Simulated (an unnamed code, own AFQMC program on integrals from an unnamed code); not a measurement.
# Ge₂H₄ (singlet): quantum Monte Carlo beside coupled cluster at distance Ge1–Ge2 = 2.500 Å, 6-31G

Aim: compute Ge₂H₄ (singlet) with auxiliary-field quantum Monte Carlo on the same integrals as coupled cluster, and set the energies side by side.

The runs use the unnamed code, Gaussian basis, and an in-house AFQMC program on its integrals; all values are calculated; 6-31G, frozen cores.

Plan: PBE (unrestricted); r2SCAN (unrestricted); PBE0 (unrestricted); B3LYP (unrestricted); wB97M-V (unrestricted); B2PLYP (unrestricted); CCSD(T) on RHF; CCSDT(Q) on RHF; Phaseless AFQMC, CISD trial on RHF; Phaseless AFQMC, single-determinant trial on RHF; Free-projection AFQMC, CISD trial on RHF; Free-projection AFQMC, CISD trial on RHF; UHF; CCSD(T) on UHF; CCSDT(Q) on UHF; Phaseless AFQMC, CISD trial on UHF; Free-projection AFQMC, CISD trial on UHF; Free-projection AFQMC, CISD trial on UHF; Phaseless AFQMC, single-determinant trial on UHF.

9 further runs of the same task are left out: 9 that didn't finish.

## Step 1: The geometry

The geometry derives from a PBE0/def2-TZVP stationary point (not a proven minimum). One bond is set to the value named and the two fragments are kept rigid. No spin-orbit coupling is included. The filled d shell of Ge may be among the frozen orbitals whatever the setting's name suggests; the logs give the count.

6 atoms, charge 0, spin multiplicity 1.

Atoms are counted from 1 here; the program's logs count them from 0.

Bond lengths: Ge1–Ge2 2.500 Å, Ge1–H3 1.541 Å, Ge1–H4 1.546 Å, Ge1–H5 1.546 Å, Ge2–H6 1.593 Å. Angles: Ge2–Ge1–H3 118.4°, Ge2–Ge1–H4 108.4°, Ge2–Ge1–H5 108.4°, H3–Ge1–H4 107.6°, H3–Ge1–H5 107.6°, H4–Ge1–H5 105.8°, Ge1–Ge2–H6 92.3°.

Geometry (Å):

```csv
atom,x (Å),y (Å),z (Å)
Ge1,0.0000,0.0168,1.2218
Ge2,0.0000,-0.0363,-1.2773
H3,0.0000,1.3870,1.9258
H4,1.2331,-0.7670,1.7257
H5,-1.2331,-0.7670,1.7257
H6,0.0000,1.5538,-1.3752
```

## Step 2: PBE (unrestricted)

Input file in.yaml:

```yaml
crystal:
  periodic: [false, false, false]
  atoms:
    - {symbol: Ge, position_ang: [0.000000, 0.016763, 1.221757]}
    - {symbol: Ge, position_ang: [0.000000, -0.036285, -1.277289]}
    - {symbol: H, position_ang: [0.000000, 1.387006, 1.925829]}
    - {symbol: H, position_ang: [1.233110, -0.766974, 1.725729]}
    - {symbol: H, position_ang: [-1.233110, -0.766974, 1.725729]}
    - {symbol: H, position_ang: [0.000000, 1.553826, -1.375198]}
basis:
  gaussian: {orbitals: 6-31G}
magnetization: {spin_polarized: true, initial_magnetization: 0}
hamiltonian: {xc: {name: PBE}}
output: {orbitals: {seedname: orbitals}}
```

Run with:

```sh
> dft run in.yaml --threads 1 --pin off --events-out ev --progress --plain --max-ram 1382MiB
```

Standard output:

```text
Functional definition: PBE
  name "PBE"
  cite "Perdew, Burke & Ernzerhof, Phys. Rev. Lett. 77, 3865 (1996) doi:10.1103/PhysRevLett.77.3865"
  parent pbe
  parameter kappa = 0.804
  parameter beta = 0.06672455060314922
  exchange = pbe_x(kappa = kappa, mu = beta*pi^2/3)
  correlation = pbe_c(beta = beta)
836 factors; their error is unknown
mean field evaluation 1: about -113062.4776 eV, gradient 1.2e1 eV
mean field evaluation 2: about -113062.6473 eV, gradient 1.1e1 eV
mean field evaluation 4: about -113063.2064 eV, gradient 6.8e-1 eV
mean field evaluation 8: about -113063.1812 eV, gradient 2.1e-2 eV
mean field evaluation 16: about -113063.1812 eV, gradient 6.3e-5 eV
mean field -113063.18120074 eV, -4154.9952721503 hartree, gradient 7.9e-6 eV, S^2 0.000000; 1 other end points of the search recorded, 0 dependent functions left out
reference -113063.18124096 eV, -4154.9952736284 hartree; 34, 34 occupied and 32, 32 virtual orbitals, 836 factors
Total energy: -113063.18124096 eV, -4154.9952736284 hartree
```

Wall time 4.1 s (1 thread of Intel Xeon Platinum 8259CL at 2.50GHz (Skylake/Cascade Lake), shared host).

From the report: ⟨S²⟩ of the determinant 0.000 (pure singlet: 0.00).

## Step 3: r2SCAN (unrestricted)

Edit in.yaml of step 2 so:

```diff
@@ -12,3 +12,2 @@
 magnetization: {spin_polarized: true, initial_magnetization: 0}
-hamiltonian: {xc: {name: PBE}}
-output: {orbitals: {seedname: orbitals}}
+hamiltonian: {xc: {name: r2SCAN}}
```

Launched as before.

Standard output:

```text
Functional definition: r2SCAN
  name "r2SCAN"
  cite "Furness, Kaplan, Ning, Perdew & Sun, J. Phys. Chem. Lett. 11, 8208 (2020) doi:10.1021/acs.jpclett.0c02405"
  cite "Furness, Kaplan, Ning, Perdew & Sun, J. Phys. Chem. Lett. 11, 9248 (2020) doi:10.1021/acs.jpclett.0c03077"
  parent r2scan
  parameter k0 = 0.174
  parameter k1 = 0.065
  parameter a1 = 4.9479
  exchange = r2scan_x(k0 = k0, k1 = k1, a1 = a1)
  correlation = r2scan_c
836 factors; their error is unknown
mean field evaluation 1: about -113079.1303 eV, gradient 8.9e0 eV
mean field evaluation 2: about -113079.2759 eV, gradient 7.0e0 eV
mean field evaluation 4: about -113079.5411 eV, gradient 4.6e-1 eV
mean field evaluation 8: about -113079.5245 eV, gradient 1.7e-2 eV
mean field evaluation 16: about -113079.5245 eV, gradient 1.3e-5 eV
mean field -113079.52451272 eV, -4155.5958777877 hartree, gradient 1.5e-6 eV, S^2 0.000000; 1 other end points of the search recorded, 0 dependent functions left out
reference -113079.52452798 eV, -4155.5958783485 hartree; 34, 34 occupied and 32, 32 virtual orbitals, 836 factors
Total energy: -113079.52452798 eV, -4155.5958783485 hartree
```

It took 15 s on 1 thread of Intel Xeon Platinum 8259CL at 2.50GHz (Skylake/Cascade Lake), shared host.

From the report: ⟨S²⟩ of the determinant 0.000 (pure singlet: 0.00).

## Step 4: PBE0 (unrestricted)

Edit in.yaml of step 3 so:

```diff
@@ -12,2 +12,3 @@
 magnetization: {spin_polarized: true, initial_magnetization: 0}
-hamiltonian: {xc: {name: r2SCAN}}
+hamiltonian: {xc: {name: PBE0}}
+output: {orbitals: {seedname: orbitals}}
```

Same command.

Standard output:

```text
Functional definition: PBE0
  name "PBE0"
  cite "Adamo & Barone, J. Chem. Phys. 110, 6158 (1999) doi:10.1063/1.478522"
  cite "Perdew, Burke & Ernzerhof, Phys. Rev. Lett. 77, 3865 (1996) doi:10.1103/PhysRevLett.77.3865"
  parent pbe
  parameter a = 0.25
  parameter kappa = 0.804
  parameter beta = 0.06672455060314922
  exchange = (1 - a)*pbe_x(kappa = kappa, mu = beta*pi^2/3) + a*exact_x
  correlation = pbe_c(beta = beta)
628 factors; integrals over basis functions are off by at most 4.7e-4 eV
mean field evaluation 1: about -113066.1996 eV, gradient 7.7e0 eV
mean field evaluation 2: about -113066.3741 eV, gradient 5.4e0 eV
mean field evaluation 4: about -113066.4963 eV, gradient 2.9e-1 eV
mean field evaluation 8: about -113066.5027 eV, gradient 2.3e-3 eV
mean field evaluation 16: about -113066.5027 eV, gradient 8.6e-6 eV
mean field -113066.50265115 eV, -4155.1173332016 hartree, gradient 8.6e-6 eV, S^2 0.000000; 1 other end points of the search recorded, 0 dependent functions left out
reference -113066.50268070 eV, -4155.1173342875 hartree; 34, 34 occupied and 32, 32 virtual orbitals, 628 factors
Total energy: -113066.50268070 eV, -4155.1173342875 hartree
```

Wall time 6.5 s (1 thread of Intel Xeon Platinum 8259CL at 2.50GHz (Skylake/Cascade Lake), shared host).

From the report: ⟨S²⟩ of the determinant 0.000 (pure singlet: 0.00).

## Step 5: B3LYP (unrestricted)

Edit in.yaml of step 4 so:

```diff
@@ -12,3 +12,2 @@
 magnetization: {spin_polarized: true, initial_magnetization: 0}
-hamiltonian: {xc: {name: PBE0}}
-output: {orbitals: {seedname: orbitals}}
+hamiltonian: {xc: {name: B3LYP}}
```

The command is unchanged.

Standard output, shortened:

```text
Functional definition: B3LYP
  name "B3LYP"
  cite "Stephens, Devlin, Chabalowski & Frisch, J. Phys. Chem. 98, 11623 (1994) doi:10.1021/j100096a001"
  cite "Becke, Phys. Rev. A 38, 3098 (1988) doi:10.1103/PhysRevA.38.3098"
  cite "Lee, Yang & Parr, Phys. Rev. B 37, 785 (1988) doi:10.1103/PhysRevB.37.785"
  cite "Vosko, Wilk & Nusair, Can. J. Phys. 58, 1200 (1980) doi:10.1139/p80-159"
[...]
628 factors; integrals over basis functions are off by at most 4.7e-4 eV
[...]
mean field -113083.54411980 eV, -4155.7435956233 hartree, gradient 9.5e-6 eV, S^2 0.000000; 1 other end points of the search recorded, 0 dependent functions left out
reference -113083.54435714 eV, -4155.7436043455 hartree; 34, 34 occupied and 32, 32 virtual orbitals, 628 factors
Total energy: -113083.54435714 eV, -4155.7436043455 hartree
```

Run time: 6 s. Hardware: 1 thread of Intel Xeon Platinum 8259CL at 2.50GHz (Skylake/Cascade Lake), shared host.

From the report: ⟨S²⟩ of the determinant 0.000 (pure singlet: 0.00).

## Step 6: wB97M-V (unrestricted)

Edit in.yaml of step 5 so:

```diff
@@ -12,2 +12,3 @@
 magnetization: {spin_polarized: true, initial_magnetization: 0}
-hamiltonian: {xc: {name: B3LYP}}
+hamiltonian: {xc: {name: wB97M-V}}
+output: {orbitals: {seedname: orbitals}}
```

The command is unchanged.

Standard output, shortened:

```text
Functional definition: wB97M-V
  name "wB97M-V"
  cite "Mardirossian & Head-Gordon, J. Chem. Phys. 144, 214110 (2016) doi:10.1063/1.4952647"
  cite "Becke, J. Chem. Phys. 107, 8554 (1997) doi:10.1063/1.475007"
  cite "Vydrov & Van Voorhis, J. Chem. Phys. 133, 244103 (2010) doi:10.1063/1.3521275"
  # Of w^i u^j: cxij and so on, Table III.
[...]
  gx(w, u) = 1 - cx + cx01*u + cx10*w
  gss(w, u) = css00 + css04*u^4 + css10*w + css20*w^2 + css43*w^4*u^3
  gos(w, u) = cos00 + cos10*w + (cos20 + cos21*u)*w^2 + (cos60 + cos61*u)*w^6
[...]
      + integral(e_c_pw_mod_opposite_spin*gos(b97_w_opposite, b97_u_opposite)) + vv10(b, c)
628 factors; integrals over basis functions are off by at most 4.7e-4 eV
176 factors; integrals over basis functions are off by at most 3.2e-5 eV
[...]
mean field -113074.11503078 eV, -4155.3970829932 hartree, gradient 1.8e-5 eV, S^2 0.000000; 1 other end points of the search recorded, 0 dependent functions left out
reference -113074.11507829 eV, -4155.3970847390 hartree; 34, 34 occupied and 32, 32 virtual orbitals, 628 factors
Total energy: -113074.11507829 eV, -4155.3970847390 hartree
```

Run time: 20 s. Hardware: 1 thread of Intel Xeon Platinum 8259CL at 2.50GHz (Skylake/Cascade Lake), shared host; peak memory 0.35 GiB.

From the report: ⟨S²⟩ of the determinant 0.000 (pure singlet: 0.00).

## Step 7: B2PLYP (unrestricted)

Edit in.yaml of step 6 so:

```diff
@@ -12,3 +12,3 @@
 magnetization: {spin_polarized: true, initial_magnetization: 0}
-hamiltonian: {xc: {name: wB97M-V}}
-output: {orbitals: {seedname: orbitals}}
+hamiltonian: {xc: {name: B2PLYP}}
+correlation: {electrons: outside_noble_gas}
```

The command is unchanged.

Standard output, shortened:

```text
Functional definition: B2PLYP
  name "B2PLYP"
  cite "Grimme, J. Chem. Phys. 124, 034108 (2006) doi:10.1063/1.2148954"
  cite "Becke, Phys. Rev. A 38, 3098 (1988) doi:10.1103/PhysRevA.38.3098"
  cite "Lee, Yang & Parr, Phys. Rev. B 37, 785 (1988) doi:10.1103/PhysRevB.37.785"
[...]
628 factors; integrals over basis functions are off by at most 4.7e-4 eV
[...]
mean field -113056.35028957 eV, -4154.7442407952 hartree, gradient 5.6e-6 eV, S^2 0.000000; 2 other end points of the search recorded, 0 dependent functions left out
28 core orbitals not correlated: weight in the atoms' cores, before any rotation towards them, 0.997 or more for the frozen orbitals, at most 0.001 for the correlated occupied ones
reference -113056.35043746 eV, -4154.7442462301 hartree; 6, 6 occupied and 32, 32 virtual orbitals, 628 factors
second order -3.45029552 eV of doubles, -0.00000000 eV of singles
Total energy: -113057.28201725 eV, -4154.7784811559 hartree
```

It took 9 s on 1 thread of Intel Xeon Platinum 8259CL at 2.50GHz (Skylake/Cascade Lake), shared host.

From the report: ⟨S²⟩ of the determinant 0.000 (pure singlet: 0.00).

## Step 8: CCSD(T) on RHF

Edit in.yaml of step 7 so:

```diff
@@ -11,4 +11,3 @@
   gaussian: {orbitals: 6-31G}
-magnetization: {spin_polarized: true, initial_magnetization: 0}
-hamiltonian: {xc: {name: B2PLYP}}
-correlation: {electrons: outside_noble_gas}
+magnetization: {spin_polarized: false}
+correlation: {method: ccsd_t, electrons: outside_noble_gas, hamiltonian_folder: ham}
```

The command is unchanged.

Standard output, shortened:

```text
Functional definition: HF
  name "HF"
  cite "Fock, Z. Phys. 61, 126 (1930) doi:10.1007/BF01340294"
  parent pbe
[...]
628 factors; integrals over basis functions are off by at most 4.7e-4 eV
[...]
mean field -112990.23355142 eV, -4152.3144954836 hartree, gradient 2.4e-6 eV, S^2 0.000000; 0 other end points of the search recorded, 0 dependent functions left out; unrestricted orbitals would lower it
28 core orbitals not correlated: weight in the atoms' cores, before any rotation towards them, 0.998 or more for the frozen orbitals, at most 0.001 for the correlated occupied ones
reference -112990.23355142 eV, -4152.3144954836 hartree; 6, 6 occupied and 32, 32 virtual orbitals, 628 factors
second order -2.65000209 eV of doubles, -0.00000000 eV of singles
cycle   1  -3.27312194 eV  change   -6.2e-1 eV  update   7.5e-2
[...]
cycle  10  -3.61104680 eV  change   -4.1e-7 eV  update   4.9e-6
perturbative correction -0.06042932 eV, -0.0022207364 hartree
Total energy: -112993.90502754 eV, -4152.4494197423 hartree
```

Run time: 2.9 s. Hardware: 1 thread of Intel Xeon Platinum 8259CL at 2.50GHz (Skylake/Cascade Lake), shared host.

From the report: correlation -3.6715 eV; T1 0.012; largest double amplitude 0.07.

This run also writes the integrals to the folder ham.

## Step 9: CCSDT(Q) on RHF

Edit in.yaml of step 8 so:

```diff
@@ -12,2 +12,2 @@
 magnetization: {spin_polarized: false}
-correlation: {method: ccsd_t, electrons: outside_noble_gas, hamiltonian_folder: ham}
+correlation: {method: ccsdt_q, electrons: outside_noble_gas}
```

The command is unchanged.

Standard output, shortened:

```text
Functional definition: HF
  name "HF"
  cite "Fock, Z. Phys. 61, 126 (1930) doi:10.1007/BF01340294"
  parent pbe
[...]
1131 factors; integrals over basis functions are off by at most 1.1e-7 eV
[...]
mean field -112990.23428296 eV, -4152.3145223673 hartree, gradient 3.7e-6 eV, S^2 0.000000; 0 other end points of the search recorded, 0 dependent functions left out; unrestricted orbitals would lower it
28 core orbitals not correlated: weight in the atoms' cores, before any rotation towards them, 0.998 or more for the frozen orbitals, at most 0.001 for the correlated occupied ones
reference -112990.23428296 eV, -4152.3145223673 hartree; 6, 6 occupied and 32, 32 virtual orbitals, 1131 factors
second order -2.65015514 eV of doubles, -0.00000000 eV of singles
cycle   1  -3.27323592 eV  change   -6.2e-1 eV  update   7.8e-2
[...]
cycle  15  -3.68786042 eV  change    2.5e-8 eV  update   3.4e-7
perturbative correction -0.00302017 eV, -0.0001109892 hartree
Total energy: -112993.92516355 eV, -4152.4501597272 hartree
```

Run time: 14 s. Hardware: 1 thread of Intel Xeon Platinum 8259CL at 2.50GHz (Skylake/Cascade Lake), shared host.

From the report: correlation -3.6909 eV; T1 0.013; largest double amplitude 0.08.

## Step 10: Phaseless AFQMC, CISD trial on RHF

It reads the integrals that the CCSD(T) run on this determinant wrote.

Run with:

```sh
> afqmc ham --method phaseless --trial cisd --walkers 60 --populations 1 --least-time 40 --time-step 0.005 --steps-per-block 50 --equilibration-blocks 28 --max-blocks 300 --target-error 0.00042 --factor-cut 1e-05 --seed 6715 --release-times 0.24,0.51,0.99,1.62,2.4 --release-step 0.03 --release-every 4 --taylor-order 6
```

Standard output:

```text
orbitals 38  electrons 6 6  factors 335 of 628
reference energy -4152.31449548 Eh
CCSD correlation -0.13270336 Eh in 10 cycles, weight of the determinant in the CISD state 0.8904
energy of the start -4152.447199 Eh
 block  time / (1/Eh)  mean weight  energy / Eh
     1     0.250  1.0001  -4152.445576
     2     0.500  1.0006  -4152.445211
     3     0.750  1.0000  -4152.445395
     4     1.000  1.0008  -4152.445582
     5     1.250  1.0009  -4152.445872
     6     1.500  0.9997  -4152.447107
     7     1.750  0.9983  -4152.447084
     8     2.000  1.0007  -4152.449330
     9     2.250  1.0005  -4152.448391
    10     2.500  1.0008  -4152.449220
    13     3.250  0.9994  -4152.448517
    17     4.250  0.9997  -4152.449433
    21     5.250  0.9990  -4152.448963
    25     6.250  0.9992  -4152.449213
    29     7.250  1.0006  -4152.448244
    33     8.250  1.0007  -4152.449417
    37     9.250  1.0006  -4152.449298
    41    10.250  0.9991  -4152.448931
    45    11.250  0.9999  -4152.448632
    49    12.250  1.0008  -4152.449082
    53    13.250  1.0001  -4152.450696
    57    14.250  1.0000  -4152.450929
    61    15.250  1.0000  -4152.449984
    65    16.250  0.9992  -4152.450940
    69    17.250  0.9992  -4152.450568
    73    18.250  1.0005  -4152.451517
    77    19.250  1.0005  -4152.449037
    81    20.250  1.0001  -4152.451464
    85    21.250  0.9998  -4152.450371
    89    22.250  0.9998  -4152.450597
    93    23.250  0.9998  -4152.450121
    97    24.250  1.0004  -4152.451119
   101    25.250  0.9990  -4152.450845
   105    26.250  0.9997  -4152.447464
   109    27.250  0.9998  -4152.447859
   113    28.250  1.0007  -4152.448669
   117    29.250  0.9989  -4152.450613
   121    30.250  0.9993  -4152.452768
   125    31.250  0.9979  -4152.450120
   129    32.250  0.9985  -4152.448203
   133    33.250  1.0006  -4152.451711
   137    34.250  1.0002  -4152.451234
   141    35.250  0.9974  -4152.450279
   145    36.250  1.0002  -4152.451632
   149    37.250  0.9994  -4152.451162
   153    38.250  1.0002  -4152.451863
   157    39.250  1.0020  -4152.450949
   161    40.250  1.0006  -4152.449466
   165    41.250  0.9995  -4152.448520
   169    42.250  0.9998  -4152.448578
   173    43.250  1.0009  -4152.446807
   177    44.250  1.0009  -4152.447561
   181    45.250  1.0004  -4152.450671
   185    46.250  0.9992  -4152.448745
blocks merged  error / Eh  count
     1  0.000131  160
     2  0.000161  80
     4  0.000206  40
     8  0.000264  20
    16  0.000298  10
released: time / (1/Eh)  energy / Eh  error  mean overlap
  0.24  -4152.450364  0.000238  0.9961
  0.51  -4152.450331  0.000254  1.0002
  0.99  -4152.450254  0.000226  0.9961
  1.62  -4152.450389  0.000276  0.9880
  2.40  -4152.450689  0.000318  0.9653
energy -4152.450142 +/- 0.000264 Eh
```

Energy -112993.9247 ± 0.0072 eV. The run doesn't count as converged. Caveats: constraint bias not in the error; error not settled.

## Step 11: Phaseless AFQMC, single-determinant trial on RHF

It reads the integrals that the CCSD(T) run on this determinant wrote.

Run with:

```sh
> afqmc ham --method phaseless --trial hf --walkers 120 --populations 1 --least-time 40 --time-step 0.005 --steps-per-block 20 --equilibration-blocks 112 --max-blocks 600 --target-error 0.00126 --factor-cut 1e-05 --seed 1582 --taylor-order 6
```

Standard output:

```text
orbitals 38  electrons 6 6  factors 335 of 628
reference energy -4152.31449548 Eh
CCSD correlation -0.13270336 Eh in 10 cycles, weight of the determinant in the CISD state 0.8904
energy of the start -4152.314496 Eh
 block  time / (1/Eh)  mean weight  energy / Eh
     1     0.100  1.0005  -4152.332799
     2     0.200  1.0010  -4152.350271
     3     0.300  1.0016  -4152.365133
     4     0.400  1.0003  -4152.372888
     5     0.500  1.0009  -4152.381319
     6     0.600  1.0006  -4152.390627
     7     0.700  1.0007  -4152.393163
     8     0.800  1.0002  -4152.400596
     9     0.900  0.9993  -4152.406078
    10     1.000  1.0005  -4152.409569
    18     1.800  1.0009  -4152.435792
    35     3.500  0.9998  -4152.428799
    52     5.200  1.0005  -4152.448674
    69     6.900  0.9997  -4152.431662
    86     8.600  1.0002  -4152.441727
   103    10.300  1.0001  -4152.444388
   120    12.000  0.9993  -4152.447182
   137    13.700  1.0011  -4152.454011
   154    15.400  1.0004  -4152.468290
   171    17.100  0.9991  -4152.447899
   188    18.800  1.0007  -4152.445139
   205    20.500  0.9995  -4152.449957
   222    22.200  1.0004  -4152.449480
   239    23.900  1.0007  -4152.462210
   256    25.600  0.9994  -4152.436579
   273    27.300  1.0001  -4152.436712
   290    29.000  1.0006  -4152.450772
   307    30.700  0.9995  -4152.442189
   324    32.400  1.0002  -4152.442342
   341    34.100  1.0011  -4152.441485
   358    35.800  1.0013  -4152.449861
   375    37.500  1.0005  -4152.446379
   392    39.200  1.0009  -4152.436687
   409    40.900  0.9995  -4152.440303
   426    42.600  1.0007  -4152.452941
   443    44.300  0.9998  -4152.463783
   460    46.000  0.9999  -4152.444594
   477    47.700  1.0004  -4152.470378
   494    49.400  0.9994  -4152.465433
   511    51.100  0.9995  -4152.447418
   528    52.800  0.9992  -4152.442206
   545    54.500  1.0003  -4152.457369
   562    56.200  0.9996  -4152.497146
   579    57.900  0.9999  -4152.481816
   596    59.600  1.0004  -4152.460080
   613    61.300  1.0011  -4152.437544
   630    63.000  1.0001  -4152.443616
   647    64.700  1.0003  -4152.449938
   664    66.400  0.9986  -4152.483427
   681    68.100  1.0007  -4152.436099
   698    69.800  1.0015  -4152.465585
blocks merged  error / Eh  count
     1  0.000916  600
     2  0.001139  300
     4  0.001470  150
     8  0.001900  75
    16  0.002371  37
    32  0.003054  18
    64  0.002984  9
energy -4152.454475 +/- 0.003054 Eh
```

Energy -112994.0426 ± 0.0831 eV. The run doesn't count as converged. Caveats: constraint bias not in the error; error not settled; error above the target.

## Step 12: Free-projection AFQMC, CISD trial on RHF

It reads the integrals that the CCSD(T) run on this determinant wrote.

Run with:

```sh
> afqmc ham --method free --trial cisd --walkers 60 --time-step 0.03 --max-blocks 80 --target-error 0.00042 --factor-cut 1e-05 --seed 4267 --times 0,0.21,0.42,0.81,1.2,1.8,2.4,3 --taylor-order 8
```

Standard output:

```text
orbitals 38  electrons 6 6  factors 335 of 628
reference energy -4152.31449548 Eh
CCSD correlation -0.13270336 Eh in 10 cycles, weight of the determinant in the CISD state 0.8904
repeat  energy at the last time / Eh  error
    10  -4152.449619  0.000566
    20  -4152.450049  0.000323
    30  -4152.449988  0.000237
time / (1/Eh)  energy / Eh  error  mean overlap
  0.00  -4152.447235  0.000175  1.1239
  0.21  -4152.448475  0.000197  1.1143
  0.42  -4152.449032  0.000239  1.1122
  0.81  -4152.449642  0.000193  1.1057
  1.20  -4152.449746  0.000164  1.1121
  1.80  -4152.450082  0.000198  1.0935
  2.40  -4152.450036  0.000237  1.1014
  3.00  -4152.449967  0.000229  1.1160
energy -4152.449967 +/- 0.000229 Eh
```

Energy -112993.9199 ± 0.0062 eV. Caveats: remainder of the start not in the error.

[end of part 1 of 2]
